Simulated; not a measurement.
# C on a Ir(100) slab cut from the Fm-3m phase: a line through an energy map, part 3 of 4

One line of a two-coordinate grid on C on a Ir(100) slab cut from the Fm-3m phase (3 atoms of substrate and one adsorbate in a 1 × 1 cell): height of C4 above the plane of Ir3 is varied, at position of C4 along the first surface vector, from above Ir3 = 0.45 Å.

DFT LDA, scalar-relativistic, plane waves, PAW. The steps go on from the part before.

## 10. Point (0.45 Å, 3.23 Å)

Contents of input.yaml:

```yaml
crystal:
  lattice:
    - [2.6946510889, 0.0, 0.0]
    - [0.0, 2.6946510889, 0.0]
    - [0.0, 0.0, 20.6339620658]
  atoms:
    - { symbol: Ir, position: [0.5, 0.5, 0.1938551591] }
    - { symbol: Ir, position: [0.0, 0.0, 0.2819107364] }
    - { symbol: Ir, position: [0.5, 0.5, 0.3699707328] }
    - { symbol: C, position: [0.6666666667, 0.5, 0.5265087738], spin: 2.0 }
basis:
  ecutwfc: 420
kpoints:
  mp_grid: { grid: [10, 10, 1] }
hamiltonian:
  xc: lda
  pseudopotentials: { kind: paw, paw: { folder: soft_1 } }
scf:
  occupations: { method: gaussian, width: 0.1 }
output:
  forces: true
  eigenvalues: true
  populations: true
magnetization:
  spin_polarized: true
efield:
  axis: 3
  dipole_correction: true
  ramp_width: 0.04
```

Command:

```
> dft run input.yaml --threads 1 --pin off --max-ram 3072MiB --backend cpu --events-out ev --progress --plain --runs-dir out
```

The program printed:

```text
[... 46 lines left out ...]
SCF 1 converged in 16 iterations: F = -35226.768452 eV  dr2 = 1.50e-10
WARN: the starting moments were not kept: the SCF closed with an absolute magnetisation of 6.9e-6 μB, where they sum to 2 μB in size (1 site). That is at most 0.1 of that sum. Measured as dr2_m measures the in/out step, that magnetisation stands 5.6e-12 eV from none, at or under the dr2_threshold of 1.0e-7 eV: it is no larger than a step whose dr2_m would equal this threshold. The system may hold no moment; this SCF shows only that its start led to no more than that. To try another start: raise the starting moments (crystal.atoms[].spin, magnetization.per_species, magnetization.initial_magnetization, or on a non-collinear deck that types none of these the spinor_matrix: blocks that start its atoms; where the total moment is fixed, keep their sum and leave initial_magnetization as it is; typed ones take the place of any that the run laid by itself, positive ones on a crystal's lanthanoids without a Hubbard term where scf.initial_density.shell_occupations: [] is typed) or, if the notice of its spin-set hold's release reads "site moments contracting" or "site moments show no strong build", lengthen the hold (scf.mixing.spin_hold: { on: { confirm: 4 } }). Each may lead to a state that holds a moment. A second SCF, from the converged charge density, with the starting moments and any scf.initial_density.shell_occupations laid on it anew, would have followed, and was not run: the deck does not ask for one (magnetization.retry_lost_moments is false, the default). To let it run, set magnetization.retry_lost_moments: true and run the deck again, where that key's refused combinations let it; where memory then withholds it, that run's warning says so.
SCF converged after 16 iterations
Magnetization: -0.0000 μB (27.5000 up, 27.5000 down)
Absolute magnetization: 0.0000 μB (∫|ρ↑−ρ↓|, with the PAW one-centre terms)
Spin contamination: 0.0000 ħ² per cell (⟨S²⟩ above its minimum at these occupations)
Per-site moments (μB) at R_I (Å): [(-2.311835207448301e-6, 1.0860449472819032), (-7.323035774486397e-7, 1.0860449472819032), (1.4550611380790645e-6, 1.0860709047164416), (-1.4260169214740994e-6, 1.11154357417125)]
Free energy (F): -35226.768452 eV
Harris-Foulkes:  -35226.768452 eV  (|F-HF|=1.75e-10)
Internal energy: -35226.744288 eV  (E = F + TS)
E sigma→0 (E₀):  -35226.756370 eV
Entropy (-TS):   -0.024164 eV (-6.041 meV/atom)
Fermi energy:    3.603778 eV
Dipole field:    D = -0.031990 V/Å  (p = -0.026487 e·Å, saw-weighted, corrected)
Work function:   Φ+ = 6.2883 eV   Φ− = 5.6283 eV
Levels:          The Fermi level and band energies are counted from a zero that moves with the ramp; work functions are not
--- Per-component energies (eV) ---
  E_band       = -1359.777938
  E_kinetic    = 1685.349908
  E_local      = -64131.629711  (includes V_loc(G=0)·N_el)
  E_nonlocal   = 619.883804
  E_hartree    = 31075.092989
  E_xc         = -724.279455
  E_vxc        = -814.856481  (∫ρ·V_xc dr)
  E_paw        = -27073.156995  (= ΣΔE_a)
  E_vpaw       = -866.521133  (= ΣTr[D̂ρ^β])
  E_aug_tail   = 0.001005  (compensation charges beyond the density's cutoff)
  E_efield     = 0.000424  (sawtooth field / dipole correction)
  E_vefield    = -2.194847  (∫n·V_field dr)
  E_ewald      = 23320.695861
  E_core_change = 1.297882  (= ΣΔE_core)
  E_smearing   = -0.024164  (= −TS)
  E_closure    = -0.000000  (closes the sum)
  Σ components = -35226.768452   (vs F -35226.768452, Δ=0.00e0)
--- Forces (eV/Å), atoms counted from 1 ---
  atom   1  Ir    -0.03763554     0.00000000    -0.05103978
  atom   2  Ir     0.02299361     0.00000000     0.01817372
  atom   3  Ir     0.06995364     0.00000000     1.08237324
  atom   4  C     -0.05530814     0.00000000    -1.04971435
  max |Σ_I F_I| component: 2.07e-4 eV/Å
--- Band table (eV; the first three rows and the last of 72) ---
  k-point 0 ↑: bands = ["-89.5829", "-88.7619", "-88.5745", "-46.4297", "-46.1468", "-46.1451", "-45.4240", "-45.2800", "-45.2764", "-45.2160", "-45.1088", "-45.1061", "-6.6020", "-5.9024", "-3.8728", "-3.5983", "-3.5783", "-1.6120", "-0.3258", "0.2378", "0.2382", "1.1007", "2.0697", "2.5921", "2.6343", "2.6785", "2.6819", "4.0121", "4.1641", "4.8163", "4.8181", "4.8307", "6.2592", "6.7017", "6.7056"]
  k-point 1 ↑: bands = ["-89.5803", "-88.7597", "-88.5723", "-46.4233", "-46.2005", "-46.1391", "-45.4141", "-45.3225", "-45.2775", "-45.2131", "-45.1481", "-45.1037", "-6.3260", "-5.7691", "-3.6695", "-3.3979", "-3.3470", "-1.4951", "-0.1784", "0.0527", "0.2745", "1.3381", "1.7471", "1.9265", "2.2407", "2.9617", "3.1227", "3.7216", "3.7806", "4.6157", "4.8452", "5.0052", "6.1588", "6.7513", "7.3478"]
  k-point 2 ↑: bands = ["-89.5736", "-88.7540", "-88.5665", "-46.4092", "-46.3336", "-46.1234", "-45.4291", "-45.4007", "-45.2710", "-45.2539", "-45.2056", "-45.0973", "-5.6178", "-5.3751", "-3.3108", "-3.1836", "-2.5427", "-0.8806", "-0.0647", "0.1882", "0.3375", "1.0719", "1.1521", "1.4809", "2.2210", "2.6684", "3.1084", "3.2371", "3.7842", "4.3737", "4.8489", "5.0754", "5.7727", "6.8847", "8.8497"]
  k-point 35 ↓: bands = ["-89.5317", "-88.7150", "-88.5271", "-46.5835", "-46.5818", "-46.2294", "-45.6686", "-45.6651", "-45.4938", "-45.4916", "-45.3763", "-45.1994", "-4.0616", "-3.2885", "-3.1440", "-3.1421", "-2.3122", "-1.8312", "-0.2702", "-0.2701", "2.6690", "2.9726", "2.9921", "3.5168", "3.5275", "3.8702", "4.1843", "5.0069", "5.3261", "5.8484", "5.9893", "7.5819", "7.6020", "12.1918", "12.2255"]
--- Löwdin populations: 4 sites ---
  site symbol       q [e]    m [muB]
     0     Ir     16.8935    -0.0000
     1     Ir     16.7046    -0.0000
     2     Ir     16.7982     0.0000
     3      C      4.0718    -0.0000
  spilling = 0.009671 (of n_electrons = 55.000000)
```

It took 62 s on 1 thread of Arm Neoverse V1, shared host; peak memory 0.48 GiB.

This gives work function 6.29 eV (top face), 5.63 eV (bottom face); dipole along +c -0.026 e·Å per cell.

(Continued in part 4 of 4.)
